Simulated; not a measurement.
# AsRu: a trial structure relaxed, part 2 of 3

Aim: relax AsRu from this start, structure listed in a database for this formula (Pnma, No. 62), and see where it ends.

DFT PBE, scalar-relativistic, plane waves, PAW. Earlier steps stand in the parts before.

## Step 3: Relaxing cell and atoms

Input file input.yaml:

```yaml
crystal:
  lattice:
    - [5.7315034, 0.0, 0.0]
    - [0.0, 3.34277818, 0.0]
    - [0.0, 0.0, 6.36869092]
  atoms:
    - { symbol: As, position: [0.69622015, 0.25, 0.06990481] }
    - { symbol: As, position: [0.30377985, 0.75, 0.93009519] }
    - { symbol: As, position: [0.19622015, 0.25, 0.43009519] }
    - { symbol: As, position: [0.80377985, 0.75, 0.56990481] }
    - { symbol: Ru, position: [0.49457089, 0.25, 0.70446356] }
    - { symbol: Ru, position: [0.50542911, 0.75, 0.29553644] }
    - { symbol: Ru, position: [0.99457089, 0.25, 0.79553644] }
    - { symbol: Ru, position: [0.00542911, 0.75, 0.20446356] }
basis:
  ecutwfc: 420
kpoints:
  mp_grid: { grid: [8, 12, 6] }
hamiltonian:
  xc: pbe
scf:
  occupations: { method: gaussian, width: 0.1 }
output:
  forces: true
  stress: true
  eigenvalues: true
relax:
  adjacent_minimum: "off"
  f_tol: 0.01
  max_steps: 80
  cell: { stress_tol: 0.05 }
```

Launch:

```bash
$ dft run input.yaml --threads 1 --pin off --max-ram 2560MiB --backend cpu --events-out ev --progress --plain --runs-dir out
```

The program printed:

```text
Warning: RAYON_NUM_THREADS=1 ignored (pool sized by the plan → 1); use --threads N
Engine: dft, x86_64-unknown-linux-gnu
Pseudopotentials: kind: paw
Pseudopotential: As, paw, valence charge 15, recommended cutoff 420 eV (normal), As.paw
Pseudopotential: Ru, paw, valence charge 16, recommended cutoff 420 eV (normal), Ru.paw
Functional definition: PBE
  parameter kappa = 0.804
  parameter beta = 0.06672455060314922
  exchange = pbe_x(kappa = kappa, mu = beta*pi^2/3)
  correlation = pbe_c(beta = beta)
Crystal: 8 atoms, lattice volume = 122.019 Å³
Basis set: ecut = 420 eV, 2401 PW (Γ), exchange–correlation on 80×48×90 points (8 copies of the dense FFT grid, shifted against one another)
Bands: 75, of which v1, the nominal top of the filled ones, is band 62 counted from 1 (61 counted from 0)
Symmetry: 8 space group operations
Space group: Pnma (ITA 62), of the structure as read, at distance tolerance 5.0e-5 Å
k-points: 140 of 576
Non-local potential: As, projectors of the file, l = 0: 2, l = 1: 2, l = 2: 3, l = 3: 1
Non-local potential: Ru, projectors of the file, l = 0: 3, l = 1: 2, l = 2: 2, l = 3: 1
PAW form: soft (Blöchl's): semilocal exchange-correlation on the pseudo side does not see the compensation charge
PAW one-centre angular grid: As, 590 points (default); XC on 64 Gauss nodes
PAW one-centre angular grid: Ru, 590 points (default); XC on 64 Gauss nodes
Initial density: superposition of atomic densities (neutral atoms: chi_scale 0, normalization atom), corrected by the library's trained network
Initial wavefunctions: pseudopotential atomic-orbital guess
Functional: x = pbe(κ = 0.804, μ = 0.2195149727645171), c = pbe(β = 0.06672455060314922)
SCF iter   1: F=—  HF=-42941.198240 eV  |F-HF|=—  |Δ(HF+E_count)|=         —  Δρ=7.13e-3  dr2=4.83e-2  ethr=1.77e-3  ⟨swp⟩=5.1  Hψ=34689  notcnv=0  defer=52
preconditioner: auto → Kerker (q_TF=auto, 2.736 Å⁻¹)  [metal: Δε(μ)=0.007 eV  Ē_g=7.943 eV  σ=0.100 eV  W_gap=0.04  n_scr=42 (ndim 8)  ℏωp=24.2 eV  f_vac=0.000  D(μ)=6.59/eV (n_scr^D=68)]
SCF iter   2: F=—  HF=-42941.193818 eV  |F-HF|=—  |Δ(HF+E_count)|=   4.42e-3  Δρ=3.67e-3  dr2=1.45e-2  ethr=3.90e-5  ⟨swp⟩=1.7  Hψ=12502  notcnv=0  defer=68
SCF iter   3: F=—  HF=-42941.191666 eV  |F-HF|=—  |Δ(HF+E_count)|=   2.15e-3  Δρ=5.75e-4  dr2=5.06e-4  ethr=1.17e-5  ⟨swp⟩=2.0  Hψ=12659  notcnv=0  defer=68
SCF iter   4: F=—  HF=-42941.191586 eV  |F-HF|=—  |Δ(HF+E_count)|=   8.06e-5  Δρ=1.38e-4  dr2=3.08e-5  ethr=4.08e-7  ⟨swp⟩=2.1  Hψ=17995  notcnv=0  defer=68
SCF iter   5: F=—  HF=-42941.191634 eV  |F-HF|=—  |Δ(HF+E_count)|=   4.81e-5  Δρ=8.36e-5  dr2=7.10e-6  ethr=2.48e-8  ⟨swp⟩=2.0  Hψ=16394  notcnv=0  defer=68
SCF iter   6: F=—  HF=-42941.191634 eV  |F-HF|=—  |Δ(HF+E_count)|=   5.36e-9  Δρ=2.14e-5  dr2=6.47e-7  ethr=5.73e-9  ⟨swp⟩=2.3  Hψ=14580  notcnv=0  defer=68
SCF iter   7: F=-42941.191634 eV  HF=-42941.191634 eV  |F-HF|=6.90e-9  |Δ(HF+E_count)|=   4.69e-8  Δρ=6.16e-6  dr2=5.11e-8  ethr=8.06e-11  ⟨swp⟩=8.6  Hψ=42355  notcnv=0
SCF 1 converged in 7 iterations: F = -42941.191634 eV  dr2 = 5.11e-8
relax step   1: F+E_penalty+E_count = -42941.19163380 eV  Δ(F+E_penalty+E_count) = +0.000e0 eV  max|allowed force component| = 1.348e-1 eV/Å  Δτ_max = 0.0000 Å  P = +3.131 GPa  Ω = 122.019 Å³  (7 SCF iters, dr2 threshold 1.00e-7 eV, accepted)
Crystal: 8 atoms, lattice volume = 124.593 Å³
Basis set: ecut = 420 eV, 2457 PW (Γ), exchange–correlation on 80×48×90 points (8 copies of the dense FFT grid, shifted against one another)
Initial density: handed on by an earlier stage of this run
Initial wavefunctions: those handed on with the density
iter 1 solved again at ethr=2.47e-6 eV; its pass at ethr=3.10e-3 eV (dr2=3.06e-3 eV) is discarded
SCF iter   1: F=—  HF=-42941.209856 eV  |F-HF|=—  |Δ(HF+E_count)|=         —  Δρ=1.79e-3  dr2=3.68e-3  ethr=2.47e-6  ⟨swp⟩=2.0  Hψ=51809  notcnv=0
preconditioner: auto → Kerker (q_TF=auto, 2.726 Å⁻¹)  [metal: Δε(μ)=0.004 eV  Ē_g=7.779 eV  σ=0.100 eV  W_gap=0.03  n_scr=42 (ndim 8)  ℏωp=24.0 eV  f_vac=0.000  D(μ)=6.70/eV (n_scr^D=68)]
SCF iter   2: F=—  HF=-42941.209561 eV  |F-HF|=—  |Δ(HF+E_count)|=   2.96e-4  Δρ=1.01e-3  dr2=1.12e-3  ethr=2.47e-6  ⟨swp⟩=1.0  Hψ=10500  notcnv=0
SCF iter   3: F=—  HF=-42941.209509 eV  |F-HF|=—  |Δ(HF+E_count)|=   5.19e-5  Δρ=2.00e-4  dr2=6.36e-5  ethr=9.02e-7  ⟨swp⟩=2.9  Hψ=17277  notcnv=0
SCF iter   4: F=—  HF=-42941.209597 eV  |F-HF|=—  |Δ(HF+E_count)|=   8.79e-5  Δρ=9.05e-5  dr2=1.25e-5  ethr=5.13e-8  ⟨swp⟩=2.0  Hψ=15509  notcnv=0
SCF iter   5: F=—  HF=-42941.209598 eV  |F-HF|=—  |Δ(HF+E_count)|=   1.82e-6  Δρ=2.98e-5  dr2=1.40e-6  ethr=1.00e-8  ⟨swp⟩=2.2  Hψ=14583  notcnv=0
SCF iter   6: F=-42941.209599 eV  HF=-42941.209599 eV  |F-HF|=6.18e-9  |Δ(HF+E_count)|=   3.67e-7  Δρ=7.03e-6  dr2=7.06e-8  ethr=6.45e-10  ⟨swp⟩=5.1  Hψ=36434  notcnv=0
SCF 2 converged in 6 iterations: F = -42941.209599 eV  dr2 = 7.06e-8
relax step   2: F+E_penalty+E_count = -42941.20959881 eV  Δ(F+E_penalty+E_count) = -1.797e-2 eV  max|allowed force component| = 7.516e-2 eV/Å  Δτ_max = 0.0053 Å  P = -1.182 GPa  Ω = 124.593 Å³  energy of the carried Pulay correction = -8.196e-4 eV  (6 SCF iters, dr2 threshold 8.00e-7 eV, accepted)
Crystal: 8 atoms, lattice volume = 123.831 Å³
Basis set: ecut = 420 eV, 2433 PW (Γ), exchange–correlation on 80×48×90 points (8 copies of the dense FFT grid, shifted against one another)
iter 1 solved again at ethr=3.31e-7 eV; its pass at ethr=3.10e-3 eV (dr2=4.11e-4 eV) is discarded
SCF iter   1: F=—  HF=-42941.213992 eV  |F-HF|=—  |Δ(HF+E_count)|=         —  Δρ=8.58e-4  dr2=4.17e-4  ethr=3.31e-7  ⟨swp⟩=2.9  Hψ=43463  notcnv=0
preconditioner: auto → Kerker (q_TF=auto, 2.729 Å⁻¹)  [metal: Δε(μ)=0.002 eV  Ē_g=7.823 eV  σ=0.100 eV  W_gap=0.01  n_scr=42 (ndim 8)  ℏωp=24.1 eV  f_vac=0.000  D(μ)=6.60/eV (n_scr^D=68)]
SCF iter   2: F=—  HF=-42941.214059 eV  |F-HF|=—  |Δ(HF+E_count)|=   6.72e-5  Δρ=4.74e-4  dr2=1.48e-4  ethr=3.31e-7  ⟨swp⟩=1.0  Hψ=10500  notcnv=0
SCF iter   3: F=—  HF=-42941.214039 eV  |F-HF|=—  |Δ(HF+E_count)|=   2.06e-5  Δρ=6.82e-5  dr2=8.20e-6  ethr=1.20e-7  ⟨swp⟩=2.1  Hψ=13589  notcnv=0
SCF iter   4: F=—  HF=-42941.214037 eV  |F-HF|=—  |Δ(HF+E_count)|=   1.67e-6  Δρ=3.17e-5  dr2=1.79e-6  ethr=6.61e-9  ⟨swp⟩=2.0  Hψ=16001  notcnv=0
iter 5 did not close the SCF: its close was put off for the readings that it lacked (scf_convergence_deferred on its scf_iter line)
SCF iter   5: F=-42941.214037 eV  HF=-42941.214037 eV  |F-HF|=2.41e-8  |Δ(HF+E_count)|=   4.14e-7  Δρ=1.31e-5  dr2=1.88e-7  ethr=1.44e-9  ⟨swp⟩=2.0  Hψ=16798  notcnv=0
SCF iter   6: F=-42941.214037 eV  HF=-42941.214037 eV  |F-HF|=2.18e-10  |Δ(HF+E_count)|=   1.54e-8  Δρ=2.88e-6  dr2=1.14e-8  ethr=1.52e-10  ⟨swp⟩=2.0  Hψ=31639  notcnv=0
SCF 3 converged in 6 iterations: F = -42941.214037 eV  dr2 = 1.14e-8
relax step   3: F+E_penalty+E_count = -42941.21403657 eV  Δ(F+E_penalty+E_count) = -4.438e-3 eV  max|allowed force component| = 6.091e-2 eV/Å  Δτ_max = 0.0044 Å  P = -0.125 GPa  Ω = 123.831 Å³  energy of the carried Pulay correction = -5.789e-4 eV  (6 SCF iters, dr2 threshold 8.00e-7 eV, accepted)
[... 10 lines left out ...]
relax step   4: F+E_penalty+E_count = -42941.21695864 eV  Δ(F+E_penalty+E_count) = -2.922e-3 eV  max|allowed force component| = 3.654e-2 eV/Å  Δτ_max = 0.0178 Å  P = -0.119 GPa  Ω = 123.748 Å³  energy of the carried Pulay correction = -5.525e-4 eV  (6 SCF iters, dr2 threshold 2.32e-7 eV, accepted)
[... 11 lines left out ...]
relax step   5: F+E_penalty+E_count = -42941.21729032 eV  Δ(F+E_penalty+E_count) = -3.317e-4 eV  max|allowed force component| = 2.663e-2 eV/Å  Δτ_max = 0.0132 Å  P = -0.004 GPa  Ω = 123.573 Å³  energy of the carried Pulay correction = -4.969e-4 eV  (6 SCF iters, dr2 threshold 1.48e-7 eV, accepted)
[... 11 lines left out ...]
relax step   6: F+E_penalty+E_count = -42941.21761922 eV  Δ(F+E_penalty+E_count) = -3.289e-4 eV  max|allowed force component| = 7.315e-3 eV/Å  Δτ_max = 0.0045 Å  P = +0.010 GPa  Ω = 123.666 Å³  energy of the carried Pulay correction = -5.263e-4 eV  (6 SCF iters, dr2 threshold 4.43e-8 eV, accepted)
Initial wavefunctions: pseudopotential atomic-orbital guess (no wavefunctions were taken with the density)
iter 1 solved again at ethr=7.96e-8 eV; its pass at ethr=3.10e-3 eV (dr2=9.87e-5 eV) is discarded
SCF iter   1: F=—  HF=-42941.217958 eV  |F-HF|=—  |Δ(HF+E_count)|=         —  Δρ=3.30e-5  dr2=1.79e-7  ethr=7.96e-8  ⟨swp⟩=3.2  Hψ=63170  notcnv=0
preconditioner: auto → Kerker (q_TF=auto, 2.730 Å⁻¹)  [metal: Δε(μ)=0.004 eV  Ē_g=7.831 eV  σ=0.100 eV  W_gap=0.02  n_scr=42 (ndim 8)  ℏωp=24.1 eV  f_vac=0.000  D(μ)=6.39/eV (n_scr^D=68)]
SCF iter   2: F=—  HF=-42941.218118 eV  |F-HF|=—  |Δ(HF+E_count)|=   1.61e-4  Δρ=1.78e-5  dr2=6.16e-8  ethr=1.45e-10  ⟨swp⟩=2.0  Hψ=18797  notcnv=0
SCF iter   3: F=—  HF=-42941.218119 eV  |F-HF|=—  |Δ(HF+E_count)|=   4.34e-7  Δρ=4.47e-6  dr2=5.88e-9  ethr=4.96e-11  ⟨swp⟩=2.9  Hψ=19245  notcnv=0
SCF iter   4: F=—  HF=-42941.218119 eV  |F-HF|=—  |Δ(HF+E_count)|=   1.87e-8  Δρ=7.53e-7  dr2=6.09e-10  ethr=4.74e-12  ⟨swp⟩=2.4  Hψ=18442  notcnv=0
SCF iter   5: F=—  HF=-42941.218119 eV  |F-HF|=—  |Δ(HF+E_count)|=  1.09e-10  Δρ=2.08e-7  dr2=8.64e-11  ethr=1.00e-12  ⟨swp⟩=2.1  Hψ=15689  notcnv=0
SCF iter   6: F=-42941.218119 eV  HF=-42941.218119 eV  |F-HF|=0.00e0  |Δ(HF+E_count)|=  7.28e-12  Δρ=4.45e-8  dr2=2.92e-12  ethr=1.00e-12  ⟨swp⟩=4.2  Hψ=31853  notcnv=0
SCF 7 converged in 6 iterations: F = -42941.218119 eV  dr2 = 2.92e-12
relax step   7: F+E_penalty+E_count = -42941.21811865 eV  Δ(F+E_penalty+E_count) = -4.994e-4 eV  max|allowed force component| = 7.303e-3 eV/Å  Δτ_max = 0.0000 Å  P = +0.007 GPa  Ω = 123.666 Å³  stress off target by 4.77e-2 GPa  SCF on the basis re-selected at this cell (its energy is not comparable with the rows above)  (6 SCF iters)
basis re-selected at this cell: Δ(F+E_penalty+E_count) = -4.994e-4 eV, ΔP = -0.003 GPa vs the last step (what re-selecting the basis moved, of the pressure what is left beyond the Pulay correction that the steps carried, after the strain that the cell walked since its last selection, with what the two solves' SCF thresholds leave and, on support functions, any second-order correction that the steps lacked; it is no measure of the basis error at this ecutwfc). This SCF's stress stands 4.77e-2 GPa from its target on what of the cell is left free (relax.cell.stress_tol is 5.00e-2 GPa) and its largest allowed force component is 7.30e-3 eV/Å (relax.f_tol is 1.00e-2 eV/Å): within both
SCF converged after 6 iterations
Free energy (F): -42941.218119 eV
Harris-Foulkes:  -42941.218119 eV  (|F-HF|=0.00e0)
Internal energy: -42941.186148 eV  (E = F + TS)
E sigma→0 (E₀):  -42941.202133 eV
Entropy (-TS):   -0.031971 eV (-3.996 meV/atom)
Fermi energy:    18.047027 eV
--- Per-component energies (eV) ---
  E_band       = -1040.279962
  E_kinetic    = 2484.412121
  E_local      = -11210.044284  (includes V_loc(G=0)·N_el)
  E_nonlocal   = -1293.516091
  E_hartree    = 5116.968449
  E_xc         = -1081.280981
  E_vxc        = -1277.620405  (∫ρ·V_xc dr)
  E_paw        = -21196.171394  (= ΣΔE_a)
  E_vpaw       = 22.552500  (= ΣTr[D̂ρ^β])
  E_aug_tail   = -0.000693  (compensation charges beyond the density's cutoff)
  E_ewald      = -15761.553275
  E_smearing   = -0.031971  (= −TS)
  E_closure    = -0.000000  (closes the sum)
  Σ components = -42941.218119   (vs F -42941.218119, Δ=0.00e0)
--- Forces (eV/Å), atoms counted from 1 ---
  atom   1  As    -0.00730276    -0.00000000    -0.00345410
  atom   2  As     0.00730276     0.00000000     0.00345410
  atom   3  As    -0.00730276     0.00000000     0.00345410
  atom   4  As     0.00730276    -0.00000000    -0.00345410
  atom   5  Ru     0.00081137    -0.00000000     0.00386472
  atom   6  Ru    -0.00081137     0.00000000    -0.00386472
  atom   7  Ru     0.00081137     0.00000000    -0.00386472
  atom   8  Ru    -0.00081137    -0.00000000     0.00386472
  max |Σ_I F_I| component: 1.30e-18 eV/Å
--- Stress (GPa, compression-positive) ---
        0.047658      -0.000000      -0.000000
       -0.000000      -0.018999       0.000000
       -0.000000       0.000000      -0.008074
  P = ⅓ Tr σ = 0.0069 GPa (0.069 kbar)
--- Band table (eV; the first three rows and the last of 140) ---
  k-point 0: bands = ["-54.3899", "-54.3801", "-54.3693", "-54.3598", "-24.6507", "-24.6350", "-24.4491", "-24.4489", "-24.4175", "-24.4159", "-24.3945", "-24.3874", "-24.3763", "-24.3615", "-24.3498", "-24.3278", "-18.1905", "-18.1888", "-18.1812", "-18.1789", "-18.1752", "-18.1746", "-18.1650", "-18.1645", "-18.1349", "-18.1274", "-18.1269", "-18.1266", "-18.1256", "-18.1255", "-18.1249", "-18.1243", "-18.1194", "-18.1164", "-18.1115", "-18.1099", "3.9639", "5.7637", "6.5452", "7.1136", "11.1213", "11.2794", "13.1443", "13.2053", "13.7257", "13.7572", "13.8520", "13.9772", "14.2713", "14.6895", "15.5576", "15.6357", "15.9447", "16.0492", "16.1612", "16.2100", "16.6741", "16.9779", "17.1793", "17.2496", "17.2716", "17.6717", "17.7726", "18.7805", "19.1230", "20.2421", "20.5499", "20.5744", "20.5902", "22.2136", "22.8853", "23.4894", "23.8270", "24.1096", "24.2283"]
  k-point 1: bands = ["-54.3894", "-54.3812", "-54.3682", "-54.3602", "-24.6496", "-24.6361", "-24.4486", "-24.4484", "-24.4166", "-24.4137", "-24.3987", "-24.3829", "-24.3797", "-24.3626", "-24.3480", "-24.3293", "-18.1904", "-18.1888", "-18.1810", "-18.1790", "-18.1751", "-18.1746", "-18.1650", "-18.1646", "-18.1345", "-18.1282", "-18.1268", "-18.1265", "-18.1258", "-18.1253", "-18.1247", "-18.1243", "-18.1193", "-18.1167", "-18.1113", "-18.1100", "4.0509", "5.5643", "6.6341", "7.0891", "10.9451", "11.8154", "12.7858", "13.2362", "13.6523", "13.7788", "13.9870", "14.0014", "14.3537", "14.6648", "15.3954", "15.6355", "15.8527", "15.9911", "16.1175", "16.4461", "16.5454", "16.6937", "16.9026", "17.1848", "17.5503", "17.5753", "18.1756", "18.7762", "19.3115", "20.1305", "20.4507", "20.5294", "20.8764", "22.2827", "22.5262", "23.6912", "23.8481", "24.4507", "24.5367"]
  k-point 2: bands = ["-54.3880", "-54.3835", "-54.3659", "-54.3615", "-24.6468", "-24.6389", "-24.4476", "-24.4474", "-24.4140", "-24.4075", "-24.4047", "-24.3880", "-24.3765", "-24.3657", "-24.3439", "-24.3333", "-18.1900", "-18.1891", "-18.1806", "-18.1794", "-18.1750", "-18.1747", "-18.1650", "-18.1647", "-18.1333", "-18.1298", "-18.1267", "-18.1262", "-18.1261", "-18.1253", "-18.1244", "-18.1243", "-18.1189", "-18.1174", "-18.1108", "-18.1101", "4.3022", "5.1419", "6.7820", "7.0195", "11.0714", "12.1346", "12.6682", "13.2344", "13.4971", "13.9098", "14.0451", "14.1971", "14.4404", "14.7287", "14.7994", "15.6038", "15.6959", "15.8493", "15.9948", "16.3681", "16.5943", "16.6716", "16.7017", "17.2071", "17.2904", "17.5019", "19.0057", "19.0244", "19.5678", "19.8273", "20.2338", "20.3324", "21.5442", "22.2195", "22.4947", "23.3316", "24.4273", "24.9445", "25.0566"]
  k-point 139: bands = ["-54.3717", "-54.3717", "-54.3717", "-54.3717", "-24.5278", "-24.5278", "-24.5278", "-24.5278", "-24.4600", "-24.4600", "-24.4600", "-24.4600", "-24.3638", "-24.3638", "-24.3638", "-24.3638", "-18.1832", "-18.1832", "-18.1832", "-18.1832", "-18.1668", "-18.1668", "-18.1668", "-18.1668", "-18.1291", "-18.1291", "-18.1291", "-18.1291", "-18.1250", "-18.1250", "-18.1250", "-18.1250", "-18.1103", "-18.1103", "-18.1103", "-18.1103", "6.6229", "6.6229", "6.6229", "6.6229", "11.6031", "11.6031", "11.6031", "11.6031", "13.7993", "13.7993", "13.7993", "13.7993", "14.3043", "14.3043", "14.3043", "14.3043", "15.9343", "15.9343", "15.9343", "15.9343", "17.2335", "17.2335", "17.2335", "17.2335", "18.0429", "18.0429", "18.0429", "18.0429", "20.4858", "20.4858", "20.4858", "20.4858", "21.3626", "21.3626", "21.3626", "21.3626", "23.4856", "23.4856", "23.4856"]
--- Relaxed structure (6 steps of the walk, 6 accepted, 1 SCFs on fresh bases) ---
  F+E_penalty+E_count = -42941.21811865 eV   max|allowed force component| = 7.303e-3 eV/Å   (the final SCF, on the basis selected at the relaxed cell)
  cell:  # Å, volume = 123.6655 Å³
    - [5.743371173304903, 2.9488283265788183e-33, -1.7508668189061738e-33]
    - [1.719841776008296e-33, 3.3629064822803296, 2.1098899006538537e-18]
    - [-1.9455156585438003e-33, 4.0197811308239106e-18, 6.40275623747688]
  atoms:
    - { symbol: As, position: [0.6964949350424375, 0.25, 0.06933918758440173] }
    - { symbol: As, position: [0.3035050649575625, 0.7500000000000001, 0.9306608124155983] }
    - { symbol: As, position: [0.19649493504243754, 0.25, 0.4306608124155982] }
    - { symbol: As, position: [0.8035050649575625, 0.7500000000000001, 0.5693391875844017] }
    - { symbol: Ru, position: [0.5003829333519886, 0.25, 0.7033447058239428] }
    - { symbol: Ru, position: [0.4996170666480115, 0.7500000000000001, 0.296655294176057] }
    - { symbol: Ru, position: [1.0003829333519885, 0.25, 0.7966552941760572] }
    - { symbol: Ru, position: [-0.0003829333519885484, 0.7500000000000001, 0.20334470582394296] }
```

Run time: 6.5 min. Hardware: 1 thread of Intel Xeon Platinum 8375C at 2.90GHz (Ice Lake), shared host; peak memory 1.1 GiB.

Relaxation path:

```
step  E - E(step 1) (eV/cell)  largest force component (eV/Å)  pressure (GPa)  volume (Å³)
   1                   0.0000                          0.1348            3.13       122.02
   2                  -0.0180                          0.0752           -1.18       124.59
   3                  -0.0224                          0.0609           -0.13       123.83
   4                  -0.0253                          0.0365           -0.12       123.75
   5                  -0.0257                          0.0266            0.00       123.57
   6                  -0.0260                          0.0073            0.01       123.67
   7                  -0.0265                          0.0073            0.01       123.67
```

Step 1 is the start. Step 7 repeats the geometry before it on a plane-wave basis chosen anew for that cell, so its energy need not be comparable with the rows above.

|  | before | after | change |
| --- | --- | --- | --- |
| a (Å) | 5.732 | 5.743 | +0.2 % |
| b (Å) | 3.343 | 3.363 | +0.6 % |
| c (Å) | 6.369 | 6.403 | +0.5 % |
| volume (Å³/atom) | 15.25 | 15.46 | +1.3 % |
| shortest distance (Å) | 2.445 | 2.469 | +1.0 % |
| space group (0.01 Å) | Pnma | Pnma | same |

The run keeps the 8 symmetry operations of the start, so it could not have lowered the symmetry.

[end of part 2 of 3]
